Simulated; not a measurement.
# Ti: two normal modes frozen in, part 4 of 4

Aim: map the energy of Ti (P6_3/mmc, No. 194; 4 atoms in the cell) over two coordinates, and find its wells, ridges and stiffness.

DFT PBEsol, scalar-relativistic, plane waves, PAW. Earlier steps stand in the parts before.

## Step 13: Grid point (−0.169 Å, −0.169 Å)

input.yaml

```yaml
crystal:
  lattice:
    - [2.9001878206, 0.0, 0.0]
    - [-1.4500939103, 2.5116363284, 0.0]
    - [0.0, 0.0, 9.1816218367]
  atoms:
    - { symbol: Ti, position: [0.2751302063, 0.6666666667, 0.125] }
    - { symbol: Ti, position: [0.3915364603, 0.6666666667, 0.625] }
    - { symbol: Ti, position: [0.6084635397, 0.3333333333, 0.375] }
    - { symbol: Ti, position: [0.7248697937, 0.3333333333, 0.875] }
basis:
  ecutwfc: 520.0
kpoints:
  mp_grid: { grid: [18, 18, 6] }
hamiltonian:
  xc: pbesol
  pseudopotentials: { kind: paw, paw: { folder: soft_1 } }
scf:
  occupations: { method: gaussian, width: 0.15 }
output:
  forces: true
  stress: true
  eigenvalues: true
```

Command:

```console
$ dft run input.yaml --threads 4 --pin off --max-ram 8192MiB --backend cpu --events-out ev --progress --plain --runs-dir out
```

What it wrote, cut to the lines that bear on the results:

```text
Warning: <dir> the record states the generating functional pbe (its physics header spells it `PBE`), which answers neither for hamiltonian.xc's functional nor for the pbesol family's — results may be inconsistent (PPs are generated against a specific XC)
Warning: RAYON_NUM_THREADS=4 ignored (pool sized by the plan → 4); use --threads N
[...]
Pseudopotentials: kind: paw
Pseudopotential: Ti, paw, valence charge 12, recommended cutoff 420 eV (normal), <dir>
Functional definition: PBEsol
[...]
Crystal: 4 atoms, lattice volume = 66.881 Å³
[...]
E sigma→0 (E₀):  -9895.522761 eV
Entropy (-TS):   -0.050624 eV (-12.656 meV/atom)
Fermi energy:    13.711044 eV
[...]
--- Forces (eV/Å), atoms counted from 1 ---
  atom   1  Ti     0.23873237     0.02182941     0.08822835
  atom   2  Ti    -0.23873237     0.02182941     0.08822835
  atom   3  Ti     0.23873237    -0.02182941    -0.08822835
  atom   4  Ti    -0.23873237    -0.02182941    -0.08822835
[...]
--- Stress (GPa, compression-positive) ---
       -0.130056       0.000000       0.000000
        0.000000      -0.769322       0.398141
        0.000000       0.398141       0.241226
  P = ⅓ Tr σ = -0.2194 GPa (-2.194 kbar)
--- Band table (eV; the first three rows and the last of 524) ---
[...]
```

Run time: 19 s. Hardware: 4 threads of AMD EPYC 7R43 (Zen 3), shared host; peak memory 1.2 GiB.

On the map this point reads 80 meV.

## Step 14: The run at (−0.169 Å, 0.000 Å)

Changes to input.yaml since step 13:

```diff
@@ -8,4 +8,4 @@
     - { symbol: Ti, position: [0.3915364603, 0.6666666667, 0.625] }
-    - { symbol: Ti, position: [0.6084635397, 0.3333333333, 0.375] }
-    - { symbol: Ti, position: [0.7248697937, 0.3333333333, 0.875] }
+    - { symbol: Ti, position: [0.6666666667, 0.3333333333, 0.375] }
+    - { symbol: Ti, position: [0.6666666667, 0.3333333333, 0.875] }
 basis:
```

Command:

```console
$ dft run input.yaml --threads 4 --pin off --max-ram 8192MiB --backend cpu --events-out ev --progress --plain --runs-dir out
```

What it wrote, cut to the lines that bear on the results:

```text
[...]
SCF converged after 7 iterations
Free energy (F): -9895.588210 eV
[...]
E sigma→0 (E₀):  -9895.564466 eV
Entropy (-TS):   -0.047488 eV (-11.872 meV/atom)
Fermi energy:    13.737915 eV
[...]
--- Forces (eV/Å), atoms counted from 1 ---
  atom   1  Ti     0.24127625     0.01109661     0.00000000
  atom   2  Ti    -0.24127625     0.01109661    -0.00000000
  atom   3  Ti     0.00000000    -0.01109688     0.00000000
  atom   4  Ti     0.00000000    -0.01109688     0.00000000
[...]
--- Stress (GPa, compression-positive) ---
       -0.023190       0.000000      -0.000000
        0.000000      -0.425446       0.000000
       -0.000000       0.000000       0.059241
  P = ⅓ Tr σ = -0.1298 GPa (-1.298 kbar)
--- Band table (eV; the first three rows and the last of 364) ---
[...]
```

Wall time 28 s (4 threads of AMD EPYC 7R43 (Zen 3), shared host); peak memory 0.98 GiB.

That is 40 meV from the zero.

## Step 15: Point (−0.084 Å, −0.084 Å)

input.yaml

```yaml
crystal:
  lattice:
    - [2.9001878206, 0.0, 0.0]
    - [-1.4500939103, 2.5116363284, 0.0]
    - [0.0, 0.0, 9.1816218367]
  atoms:
    - { symbol: Ti, position: [0.3042317698, 0.6666666667, 0.125] }
    - { symbol: Ti, position: [0.3624348968, 0.6666666667, 0.625] }
    - { symbol: Ti, position: [0.6375651032, 0.3333333333, 0.375] }
    - { symbol: Ti, position: [0.6957682302, 0.3333333333, 0.875] }
basis:
  ecutwfc: 520.0
kpoints:
  mp_grid: { grid: [18, 18, 6] }
hamiltonian:
  xc: pbesol
  pseudopotentials: { kind: paw, paw: { folder: soft_1 } }
scf:
  occupations: { method: gaussian, width: 0.15 }
output:
  forces: true
  stress: true
  eigenvalues: true
```

Command:

```console
$ dft run input.yaml --threads 4 --pin off --max-ram 8192MiB --backend cpu --events-out ev --progress --plain --runs-dir out
```

What it wrote, cut to the lines that bear on the results:

```text
Warning: <dir> the record states the generating functional pbe (its physics header spells it `PBE`), which answers neither for hamiltonian.xc's functional nor for the pbesol family's — results may be inconsistent (PPs are generated against a specific XC)
Warning: RAYON_NUM_THREADS=4 ignored (pool sized by the plan → 4); use --threads N
[...]
[... 3 set-up lines as earlier in the session ...]
[...]
Crystal: 4 atoms, lattice volume = 66.881 Å³
[...]
E sigma→0 (E₀):  -9895.585576 eV
Entropy (-TS):   -0.045863 eV (-11.466 meV/atom)
Fermi energy:    13.751364 eV
[...]
--- Forces (eV/Å), atoms counted from 1 ---
  atom   1  Ti     0.11749893     0.00484465     0.02095888
  atom   2  Ti    -0.11749893     0.00484465     0.02095888
  atom   3  Ti     0.11749893    -0.00484465    -0.02095888
  atom   4  Ti    -0.11749893    -0.00484465    -0.02095888
[...]
--- Stress (GPa, compression-positive) ---
        0.009605       0.000000       0.000000
        0.000000      -0.198012       0.092098
        0.000000       0.092098       0.013069
  P = ⅓ Tr σ = -0.0584 GPa (-0.584 kbar)
--- Band table (eV; the first three rows and the last of 524) ---
[...]
```

It took 24 s on 4 threads of AMD EPYC 7R43 (Zen 3), shared host; peak memory 1.2 GiB.

On the map this point reads 20 meV.

## Step 16: Grid point (−0.084 Å, 0.000 Å)

Changes to input.yaml since step 15:

```diff
@@ -8,4 +8,4 @@
     - { symbol: Ti, position: [0.3624348968, 0.6666666667, 0.625] }
-    - { symbol: Ti, position: [0.6375651032, 0.3333333333, 0.375] }
-    - { symbol: Ti, position: [0.6957682302, 0.3333333333, 0.875] }
+    - { symbol: Ti, position: [0.6666666667, 0.3333333333, 0.375] }
+    - { symbol: Ti, position: [0.6666666667, 0.3333333333, 0.875] }
 basis:
```

Command:

```console
$ dft run input.yaml --threads 4 --pin off --max-ram 8192MiB --backend cpu --events-out ev --progress --plain --runs-dir out
```

What it wrote, cut to the lines that bear on the results:

```text
[...]
SCF converged after 7 iterations
Free energy (F): -9895.618333 eV
[...]
E sigma→0 (E₀):  -9895.595544 eV
Entropy (-TS):   -0.045577 eV (-11.394 meV/atom)
Fermi energy:    13.758673 eV
[...]
--- Forces (eV/Å), atoms counted from 1 ---
  atom   1  Ti     0.11649671     0.00242394     0.00000000
  atom   2  Ti    -0.11649671     0.00242394    -0.00000000
  atom   3  Ti     0.00000000    -0.00242397    -0.00000000
  atom   4  Ti     0.00000000    -0.00242397     0.00000000
[...]
--- Stress (GPa, compression-positive) ---
        0.025712       0.000000      -0.000000
        0.000000      -0.085049       0.000000
       -0.000000       0.000000      -0.001870
  P = ⅓ Tr σ = -0.0204 GPa (-0.204 kbar)
--- Band table (eV; the first three rows and the last of 364) ---
[...]
```

Wall time 27 s (4 threads of AMD EPYC 7R43 (Zen 3), shared host); peak memory 0.99 GiB.

On the map this point reads 10 meV.

## Step 17: Energy over the grid

21 points were computed, 100 more follow by symmetry. Energies in meV, from the relaxed high-symmetry cell:

```tsv
amplitude of mode 5 (88 cm⁻¹), largest displacement (Å) ↓, amplitude of mode 4 (88 cm⁻¹), largest displacement (Å) →	−0.211	−0.169	−0.127	−0.084	−0.042	0.000	0.042	0.084	0.127	0.169	0.211
0.211	125	103	85	73	65	63	65	73	85	103	125
0.169	103	80	62	50	42	40	42	50	62	80	103
0.127	85	62	45	32	25	22	25	32	45	62	85
0.084	73	50	32	20	12	10	12	20	32	50	73
0.042	65	42	25	12	5	2	5	12	25	42	65
0.000	63	40	22	10	2	0	2	10	22	40	63
−0.042	65	42	25	12	5	2	5	12	25	42	65
−0.084	73	50	32	20	12	10	12	20	32	50	73
−0.127	85	62	45	32	25	22	25	32	45	62	85
−0.169	103	80	62	50	42	40	42	50	62	80	103
−0.211	125	103	85	73	65	63	65	73	85	103	125
```

The largest force on an atom (eV/Å) at each point:

```
amplitude of mode 5 (88 cm⁻¹), largest displacement (Å) ↓, amplitude of mode 4 (88 cm⁻¹), largest displacement (Å) →  −0.211  −0.169  −0.127  −0.084  −0.042  0.000  0.042  0.084  0.127  0.169  0.211
                                                                                                               0.211    0.32    0.32    0.31    0.31    0.30   0.30   0.30   0.31   0.31   0.32   0.32
                                                                                                               0.169    0.32    0.26    0.25    0.25    0.24   0.24   0.24   0.25   0.25   0.26   0.32
                                                                                                               0.127    0.31    0.25    0.19    0.18    0.18   0.18   0.18   0.18   0.19   0.25   0.31
                                                                                                               0.084    0.31    0.25    0.18    0.12    0.12   0.12   0.12   0.12   0.18   0.25   0.31
                                                                                                               0.042    0.30    0.24    0.18    0.12    0.06   0.06   0.06   0.12   0.18   0.24   0.30
                                                                                                               0.000    0.30    0.24    0.18    0.12    0.06   0.00   0.06   0.12   0.18   0.24   0.30
                                                                                                              −0.042    0.30    0.24    0.18    0.12    0.06   0.06   0.06   0.12   0.18   0.24   0.30
                                                                                                              −0.084    0.31    0.25    0.18    0.12    0.12   0.12   0.12   0.12   0.18   0.25   0.31
                                                                                                              −0.127    0.31    0.25    0.19    0.18    0.18   0.18   0.18   0.18   0.19   0.25   0.31
                                                                                                              −0.169    0.32    0.26    0.25    0.25    0.24   0.24   0.24   0.25   0.25   0.26   0.32
                                                                                                              −0.211    0.32    0.32    0.31    0.31    0.30   0.30   0.30   0.31   0.31   0.32   0.32
```

The pressure (GPa) at each point:

```
amplitude of mode 5 (88 cm⁻¹), largest displacement (Å) ↓, amplitude of mode 4 (88 cm⁻¹), largest displacement (Å) →  −0.211  −0.169  −0.127  −0.084  −0.042  0.000  0.042  0.084  0.127  0.169  0.211
                                                                                                               0.211   −0.30   −0.26   −0.24   −0.22   −0.20  −0.20  −0.20  −0.22  −0.24  −0.26  −0.30
                                                                                                               0.169   −0.26   −0.22   −0.18   −0.15   −0.14  −0.13  −0.14  −0.15  −0.18  −0.22  −0.26
                                                                                                               0.127   −0.24   −0.18   −0.14   −0.10   −0.08  −0.07  −0.08  −0.10  −0.14  −0.18  −0.24
                                                                                                               0.084   −0.22   −0.15   −0.10   −0.06   −0.03  −0.02  −0.03  −0.06  −0.10  −0.15  −0.22
                                                                                                               0.042   −0.20   −0.14   −0.08   −0.03    0.00   0.01   0.00  −0.03  −0.08  −0.14  −0.20
                                                                                                               0.000   −0.20   −0.13   −0.07   −0.02    0.01   0.02   0.01  −0.02  −0.07  −0.13  −0.20
                                                                                                              −0.042   −0.20   −0.14   −0.08   −0.03    0.00   0.01   0.00  −0.03  −0.08  −0.14  −0.20
                                                                                                              −0.084   −0.22   −0.15   −0.10   −0.06   −0.03  −0.02  −0.03  −0.06  −0.10  −0.15  −0.22
                                                                                                              −0.127   −0.24   −0.18   −0.14   −0.10   −0.08  −0.07  −0.08  −0.10  −0.14  −0.18  −0.24
                                                                                                              −0.169   −0.26   −0.22   −0.18   −0.15   −0.14  −0.13  −0.14  −0.15  −0.18  −0.22  −0.26
                                                                                                              −0.211   −0.30   −0.26   −0.24   −0.22   −0.20  −0.20  −0.20  −0.22  −0.24  −0.26  −0.30
```

## Step 18: Summary of results

This closing draws on all 4 parts. Changes of volume or cell count from the first structure of part 1.

```
                                              quantity                                                                                  value
                                          relaxed cell             a = 2.900 Å, b = 2.900 Å, c = 4.591 Å, α = 90.00°, β = 90.00°, γ = 120.00°
                                  space group (0.01 Å)                                                                     P6_3/mmc (No. 194)
                                                volume                                                                          16.72 Å³/atom
                                          lowest point                                                              (0.000 Å, 0.000 Å), 0 meV
                                highest computed point                                         (−0.211 Å, −0.211 Å), 125 meV above the lowest
                                                 modes                                                                  12 from 0 to 195 cm⁻¹
                       largest force on an atom (eV/Å)   0.00 at (0.000 Å, 0.000 Å) to 0.32 at (−0.211 Å, −0.211 Å); 0.00 at the lowest point
                                        pressure (GPa)  −0.30 at (−0.211 Å, −0.211 Å) to 0.02 at (0.000 Å, 0.000 Å); 0.02 at the lowest point
                                   time for all points                                                       11 min on 4 threads, shared host
step 8, run with an altered structure (against step 7)                                                             out of time, 13 SCF cycles
```

What this shows: The relaxed volume is 5.3 % smaller than at the start. That is more than thermal expansion of the reported cell explains. Against the measured lattice constant a of Ti, 2.9536 Å (298 K; “Impact of oxygen ordering on titanium lattice parameters”, 2024, arxiv:2402.07147), the calculated 2.900 Å is off by -1.8 %. 4 values of this kind are on record (2.9536 to 2.9646 Å); this one was drawn at random, colder ones first, those with a stated uncertainty first. Measured lattice constant c of Ti: 4.685 Å (298 K; “Impact of oxygen ordering on titanium lattice parameters”, 2024, arxiv:2402.07147). This calculation gives 4.591 Å (-2.0 %). 4 values of this kind are on record (4.685 to 4.7036 Å); this one was drawn at random, colder ones first, those with a stated uncertainty first. That is the cell relaxed with PBEsol, without thermal expansion or zero-point motion. The cell is stable against its own zone-centre modes, which says nothing of other wave vectors. The lowest computed point is at (0.000 Å, 0.000 Å), which is the relaxed high-symmetry cell itself. The grid shows no other well, apart from its symmetry copies. The highest computed point, (−0.211 Å, −0.211 Å), lies 125 meV above the lowest. Round the minimum the two coordinates are nearly uncoupled. A rigid map gives upper bounds: relaxing the other coordinates can only lower a point.
